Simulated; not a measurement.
# TaN: stress in a strained cell, part 2 of 2

TaN is deformed so: zz strain of +2 %. What stress and forces result, by LAPW, PAW and all-electron datasets made for the crystal?

DFT PBE; a database cell (COD). «Crystal datasets» are all-electron PAW datasets made for this crystal. Earlier steps stand in the parts before.

### 5 All-electron PAW on datasets made for the crystal

File input.yaml:

```yaml
crystal:
  lattice:
    - [5.1960008669, 0.0, 0.0]
    - [-2.5980004334, 4.4998687488, 0.0]
    - [0.0, 0.0, 2.96922]
  atoms:
    - { symbol: Ta, position: [0.3333333333, 0.6666666667, 0.5] }
    - { symbol: Ta, position: [0.6666666667, 0.3333333333, 0.5] }
    - { symbol: Ta, position: [0.0, 0.0, 0.0] }
    - { symbol: "N", position: [0.39285, 0.0, 0.0] }
    - { symbol: "N", position: [0.60715, 0.60715, 0.0] }
    - { symbol: "N", position: [0.0, 0.39285, 0.0] }
kpoints:
  mp_grid: { grid: [6, 6, 9] }
scf:
  occupations: { method: fermi_dirac, width: 0.01 }
hamiltonian:
  xc: pbe
  pseudopotentials: { kind: all_electron, datasets: crystal }
output:
  forces: true
  stress: true
  eigenvalues: true
  efg: { contact_densities: true }
```

Launch:

```bash
> dft run input.yaml --threads 2 --pin off --max-ram 6144MiB --backend cpu --events-out ev --progress --plain --runs-dir out
```

The log of the run:

```text
hamiltonian.pseudopotentials.datasets: crystal makes datasets for this crystal and solves the spheres of its atoms anew in each pass: cutoff 520.0 eV, the density's 2080.0 eV; for an error of 0.50 meV an atom under PBE, 3.0 meV for the cell; an energy difference from a run of another recipe may be off by several times the error for the cell, under r2SCAN by more, where some 0.1 meV an atom stays at smaller errors; N in spheres of 0.831 Å, 5 of its electrons in bands; Ta in spheres of 1.207 Å, 27 of its electrons in bands
band count auto-derived: 64 (N_el = 96.0; filled up to band 48; 58 by the electrons, moments and atoms)
Ta: output.efg is read without spin–orbit coupling, which moves field gradients at and beside such atoms by some per cent and up to a factor of two; PAW files take it under magnetization.noncollinear and magnetization.spin_orbit
Engine: dft
Pseudopotentials: kind: all_electron
Pseudopotential: Ta, paw, valence charge 27, recommended cutoff 520 eV (normal), Koelling and Harmon's equation, gaussian nucleus
Pseudopotential: N, paw, valence charge 5, recommended cutoff 520 eV (normal), Koelling and Harmon's equation, gaussian nucleus
Functional definition: PBE
  parameter kappa = 0.804
  parameter beta = 0.06672455060314922
  exchange = pbe_x(kappa = kappa, mu = beta*pi^2/3)
  correlation = pbe_c(beta = beta)
Crystal: 6 atoms, lattice volume = 69.424 Å³
Basis set: ecut = 520 eV, 1883 PW (Γ), exchange–correlation on 80×80×48 points (8 copies of the dense FFT grid, shifted against one another)
Bands: 64, of which v1, the nominal top of the filled ones, is band 48 counted from 1 (47 counted from 0)
Symmetry: 12 space group operations
Space group: P-62m (ITA 189), of the structure as read, at distance tolerance 4.1e-5 Å
k-points: 35 of 324 (time reversal used)
Non-local potential: Ta, projectors of the file, l = 0: 2, l = 1: 2, l = 2: 1, l = 3: 2
Non-local potential: N, projectors of the file, l = 0: 1, l = 1: 1
PAW form: soft (Blöchl's): semilocal exchange-correlation on the pseudo side does not see the compensation charge
PAW one-centre angular grid: Ta, 590 points (default); XC on its mesh's 1779 points in the sphere
PAW one-centre angular grid: N, 110 points (default); XC on its mesh's 1895 points in the sphere
Initial density: superposition of atomic densities (neutral atoms: chi_scale 0, normalization atom)
Initial wavefunctions: pseudopotential atomic-orbital guess
Functional: x = pbe(κ = 0.804, μ = 0.2195149727645171), c = pbe(β = 0.06672455060314922)
iter 1 solved again at ethr=3.97e-2 eV; its pass at ethr=1.00e-1 eV (dr2=3.81e1 eV) is discarded
SCF iter   1: F=—  HF=-1278194.336701 eV  |F-HF|=—  |Δ(HF+E_count)|=         —  Δρ=2.12e-1  dr2=3.71e1  ethr=3.97e-2  ⟨swp⟩=2.0  Hψ=10583  notcnv=0
preconditioner: auto → Resta (q_TF=auto, 2.880 Å⁻¹)  ε∞=4.3  [insulator: Δε(μ)=0.056 eV  Ē_g=23.145 eV  σ=0.010 eV  W_gap=0.87  n_scr=32 (ndim 8)  ℏωp=42.3 eV  f_vac=0.000  D(μ)=0.78/eV (n_scr^D=6)  ε∞_Penn≈4.3]
iter 2 solved again at ethr=1.44e-3 eV; its pass at ethr=3.87e-2 eV (dr2=1.38e0 eV) is discarded
SCF iter   2: F=—  HF=-1278185.107588 eV  |F-HF|=—  |Δ(HF+E_count)|=    9.23e0  Δρ=5.51e-2  dr2=1.38e0  ethr=1.44e-3  ⟨swp⟩=2.1  Hψ=9825  notcnv=0
SCF iter   3: F=—  HF=-1278184.705623 eV  |F-HF|=—  |Δ(HF+E_count)|=   4.02e-1  Δρ=3.22e-2  dr2=3.88e-1  ethr=1.44e-3  ⟨swp⟩=2.8  Hψ=4535  notcnv=0
SCF iter   4: F=—  HF=-1278184.661335 eV  |F-HF|=—  |Δ(HF+E_count)|=   4.43e-2  Δρ=1.49e-2  dr2=6.17e-2  ethr=4.05e-4  ⟨swp⟩=3.3  Hψ=5370  notcnv=0
SCF iter   5: F=—  HF=-1278184.653867 eV  |F-HF|=—  |Δ(HF+E_count)|=   7.47e-3  Δρ=3.81e-3  dr2=4.53e-3  ethr=6.43e-5  ⟨swp⟩=2.5  Hψ=5200  notcnv=0
SCF iter   6: F=—  HF=-1278184.656824 eV  |F-HF|=—  |Δ(HF+E_count)|=   2.96e-3  Δρ=8.04e-4  dr2=3.02e-4  ethr=4.71e-6  ⟨swp⟩=3.2  Hψ=4599  notcnv=0  defer=4
SCF iter   7: F=—  HF=-1278184.656850 eV  |F-HF|=—  |Δ(HF+E_count)|=   2.65e-5  Δρ=2.15e-4  dr2=2.64e-5  ethr=3.15e-7  ⟨swp⟩=2.2  Hψ=4635  notcnv=0  defer=2
SCF iter   8: F=—  HF=-1278184.656817 eV  |F-HF|=—  |Δ(HF+E_count)|=   3.30e-5  Δρ=8.81e-5  dr2=5.35e-6  ethr=2.75e-8  ⟨swp⟩=3.0  Hψ=4986  notcnv=0
SCF iter   9: F=—  HF=-1278184.656817 eV  |F-HF|=—  |Δ(HF+E_count)|=   3.14e-8  Δρ=3.63e-5  dr2=1.69e-6  ethr=5.57e-9  ⟨swp⟩=3.0  Hψ=4148  notcnv=0
SCF iter  10: F=-1278184.656817 eV  HF=-1278184.656817 eV  |F-HF|=2.51e-8  |Δ(HF+E_count)|=   1.14e-7  Δρ=1.07e-5  dr2=8.87e-8  ethr=1.76e-9  ⟨swp⟩=2.2  Hψ=3932  notcnv=0
SCF 1 converged in 10 iterations: F = -1278184.656817 eV  dr2 = 8.87e-8
  Residual-converged pass: ⟨swp⟩=4.0  Hψ=4643  notcnv=0  max |occ|·‖R‖ = 6.7e-6 eV (tolerance 6.7e-6 eV)  dr2=8.97e-8  dr2_onsite=6.93e-8  max |Δocc| = 1.8e-9
SCF converged after 10 iterations
Free energy (F): -1278184.656817 eV
Harris-Foulkes:  -1278184.656817 eV  (|F-HF|=2.51e-8)
Internal energy: -1278184.656619 eV  (E = F + TS)
E sigma→0 (E₀):  -1278184.656718 eV
Entropy (-TS):   -0.000198 eV (-0.033 meV/atom)
Past the cutoff: the bands carry plane waves up to 1.75 times it, of which those up to 1.5 times it add -0.000287 eV an atom, each by itself; the spheres take 0.000161 eV an atom off the energy for waves past 1.75 times it
By the cutoff:   a pressure is off by up to 0.007 GPa (1.2 times the spheres' own share and the shells' term, over an atom's volume, and 0.004 GPa: a bound that held against runs at twice the plane waves)
Past the cutoffs: a stress includes 0.0020 GPa for waves and charges beyond them, in addition to the slope of what the spheres take
In the spheres:  the bands' charges fall short by 1.6e-6 e at most (sound up to 1e-3)
Fermi energy:    24.128814 eV
--- Per-component energies (eV) ---
  The terms above E_closure are by the made datasets' own strengths, without shells solved beside the bands.
--- Forces (eV/Å), atoms counted from 1 ---
  atom   1  Ta     0.00000000    -0.00000000     0.00000000
  atom   2  Ta    -0.00000000     0.00000000     0.00000000
  atom   3  Ta     0.00000000     0.00000000     0.00000000
  atom   4  N      0.04924125    -0.00000000     0.00000000
  atom   5  N     -0.02462063    -0.04264417     0.00000000
  atom   6  N     -0.02462063     0.04264417     0.00000000
  max |Σ_I F_I| component: 2.43e-16 eV/Å
--- Stress (GPa, compression-positive) ---
        1.715246      -0.000000       0.000000
       -0.000000       1.715246       0.000000
        0.000000       0.000000      -7.721677
  P = ⅓ Tr σ = -1.4304 GPa (-14.304 kbar)
--- PAW observables at the nuclei: V_zz in 10²¹ V/m², potentials from the cell's mean, atoms counted from 1 ---
  atom   1  Ta V_zz =   -16.145435   η = 0.0000   by run symmetry: allowed
            electrostatic potential = -14498.558688 V   contact ρ = 8150572.233460 e/Å³
  atom   2  Ta V_zz =   -16.145435   η = 0.0000   by run symmetry: allowed
            electrostatic potential = -14498.558688 V   contact ρ = 8150572.233460 e/Å³
  atom   3  Ta V_zz =   +13.743460   η = 0.0000   by run symmetry: allowed
            electrostatic potential = -14499.155291 V   contact ρ = 8150633.050641 e/Å³
  atom   4  N  V_zz =    -1.552866   η = 0.5234   by run symmetry: allowed
            electrostatic potential = -528.170097 V   contact ρ = 1414.340238 e/Å³
  atom   5  N  V_zz =    -1.552866   η = 0.5234   by run symmetry: allowed
            electrostatic potential = -528.170097 V   contact ρ = 1414.340239 e/Å³
  atom   6  N  V_zz =    -1.552866   η = 0.5234   by run symmetry: allowed
            electrostatic potential = -528.170097 V   contact ρ = 1414.340239 e/Å³
--- Band table (eV; the first three rows and the last of 35) ---
  k-point 0: bands = ["-45.2638", "-45.2197", "-44.6449", "-12.0490", "-12.0490", "-11.7054", "-11.7054", "-11.5926", "-11.4855", "-11.2931", "-11.2931", "-10.7574", "2.9319", "2.9319", "2.9324", "2.9471", "2.9472", "2.9472", "2.9531", "2.9531", "2.9574", "2.9574", "2.9795", "2.9825", "2.9843", "3.0015", "3.4971", "3.5321", "3.5490", "3.5490", "3.5569", "3.5569", "3.6062", "5.9993", "8.6458", "8.6458", "14.9638", "17.7397", "17.7397", "17.8189", "18.3708", "18.3708", "19.2955", "19.2955", "19.9164", "20.7187", "22.4243", "23.2988", "23.2988", "24.5649", "24.5649", "25.8918", "25.8918", "26.2046", "26.7939", "27.1924", "27.1924", "29.2264"]
  k-point 1: bands = ["-45.2597", "-45.2158", "-44.6414", "-12.0348", "-12.0348", "-11.6897", "-11.6897", "-11.6804", "-11.5633", "-11.2931", "-11.2931", "-10.8244", "2.9326", "2.9326", "2.9343", "2.9471", "2.9471", "2.9475", "2.9561", "2.9561", "2.9572", "2.9572", "2.9794", "2.9797", "2.9826", "2.9966", "3.4985", "3.5323", "3.5483", "3.5483", "3.5593", "3.5593", "3.6013", "6.2114", "8.5850", "8.5850", "15.3426", "17.4928", "17.4928", "17.9728", "18.3544", "18.3544", "19.2290", "19.2290", "19.2320", "21.2447", "22.7745", "22.7745", "22.9434", "25.2345", "25.2345", "25.9647", "25.9647", "26.3786", "27.0168", "27.2166", "27.2166", "29.1062"]
  k-point 2: bands = ["-45.2494", "-45.2058", "-44.6325", "-11.9986", "-11.9986", "-11.8971", "-11.7562", "-11.6482", "-11.6482", "-11.2946", "-11.2946", "-10.9908", "2.9299", "2.9299", "2.9383", "2.9485", "2.9507", "2.9507", "2.9555", "2.9555", "2.9663", "2.9663", "2.9673", "2.9800", "2.9828", "2.9850", "3.5013", "3.5327", "3.5465", "3.5465", "3.5654", "3.5654", "3.5897", "6.7762", "8.4256", "8.4256", "16.3582", "17.0101", "17.0101", "17.4628", "18.1743", "18.1743", "18.9556", "19.0991", "19.0991", "22.2867", "22.2867", "22.4600", "24.1526", "25.6253", "25.6253", "26.1148", "26.1148", "26.8742", "27.5930", "27.6745", "27.6745", "28.8904"]
  k-point 34: bands = ["-45.2086", "-45.2086", "-44.6157", "-12.2104", "-12.2104", "-11.9909", "-11.7465", "-11.7465", "-11.5110", "-11.2937", "-11.2937", "-11.2717", "2.9106", "2.9284", "2.9284", "2.9532", "2.9604", "2.9604", "2.9615", "2.9615", "2.9646", "2.9646", "2.9718", "2.9815", "2.9815", "2.9850", "3.5027", "3.5334", "3.5428", "3.5428", "3.5702", "3.5764", "3.5764", "7.7872", "8.3371", "8.3371", "16.1482", "16.1482", "17.0188", "17.0188", "17.0447", "17.7516", "17.9287", "20.1152", "20.1152", "21.7887", "21.7887", "22.3336", "26.3403", "26.3403", "26.6718", "26.9392", "26.9392", "27.6816", "27.8532", "27.8532", "29.2216", "30.0862"]
```

Wall time 75 s (2 threads of Arm Neoverse V1, shared host); peak memory 1.4 GiB.

This run gives: pressure -1.43 GPa; no gap; largest force 0.049 eV/Å; Vzz Ta1 -16.15 (η = 0.00), Ta3 13.74 (η = 0.00), N4 -1.55 (η = 0.52) (10²¹ V/m²).

### 6 Side by side

Stress (GPa, compression positive):

| method | xx | yy | zz | yz | xz | xy |
| --- | --- | --- | --- | --- | --- | --- |
| LAPW | 1.72 | 1.72 | -7.72 | 0.00 | 0.00 | 0.00 |
| PAW | 1.62 | 1.62 | -7.90 | 0.00 | 0.00 | 0.00 |
| crystal datasets | 1.72 | 1.72 | -7.72 | 0.00 | 0.00 | 0.00 |

Forces (eV/Å):

```csv
atom,LAPW x,LAPW y,LAPW z,PAW x,PAW y,PAW z,crystal datasets x,crystal datasets y,crystal datasets z
Ta1,0.000,0.000,0.000,0.000,0.000,0.000,0.000,0.000,0.000
Ta2,0.000,0.000,0.000,0.000,0.000,0.000,0.000,0.000,0.000
Ta3,0.000,0.000,0.000,0.000,0.000,0.000,0.000,0.000,0.000
N4,0.049,0.000,0.000,0.061,0.000,0.000,0.049,0.000,0.000
N5,-0.025,-0.043,0.000,-0.031,-0.053,0.000,-0.025,-0.043,0.000
N6,-0.025,0.043,0.000,-0.031,0.053,0.000,-0.025,0.043,0.000
```

| method | pressure (GPa) | largest force (eV/Å) | Vzz Ta1 (10²¹ V/m²) | Vzz Ta3 (10²¹ V/m²) | Vzz N4 (10²¹ V/m²) | SCF cycles, all passes |
| --- | --- | --- | --- | --- | --- | --- |
| LAPW | -1.43 | 0.049 | – | – | – | 11 |
| PAW | -1.55 | 0.061 | -17.71 | 16.59 | -1.58 | 7 |
| crystal datasets | -1.43 | 0.049 | -16.15 | 13.74 | -1.55 | 10 |

### 7 Results

What follows sums up all 2 parts.

```
                                 quantity                                              value
                                 pressure  LAPW -1.43, PAW -1.55, crystal datasets -1.43 GPa
largest shear or deviatoric stress (LAPW)                                           6.29 GPa
```

**Reading.** The largest part of the stress beyond the pressure is 6.29 GPa in size, in the zz component; the atoms are carried along and not relaxed. No run of the undeformed cell stands beside it, so the pressure holds what the given cell had before the change. PAW: stress within 0.18 GPa of LAPW, forces within 12 meV/Å. Crystal datasets: stress within 0.01 GPa of LAPW, forces within 1 meV/Å. Spin-orbit coupling is left out, though the cell holds Ta; in elements this heavy it can shift bands and gaps by tenths of an eV.
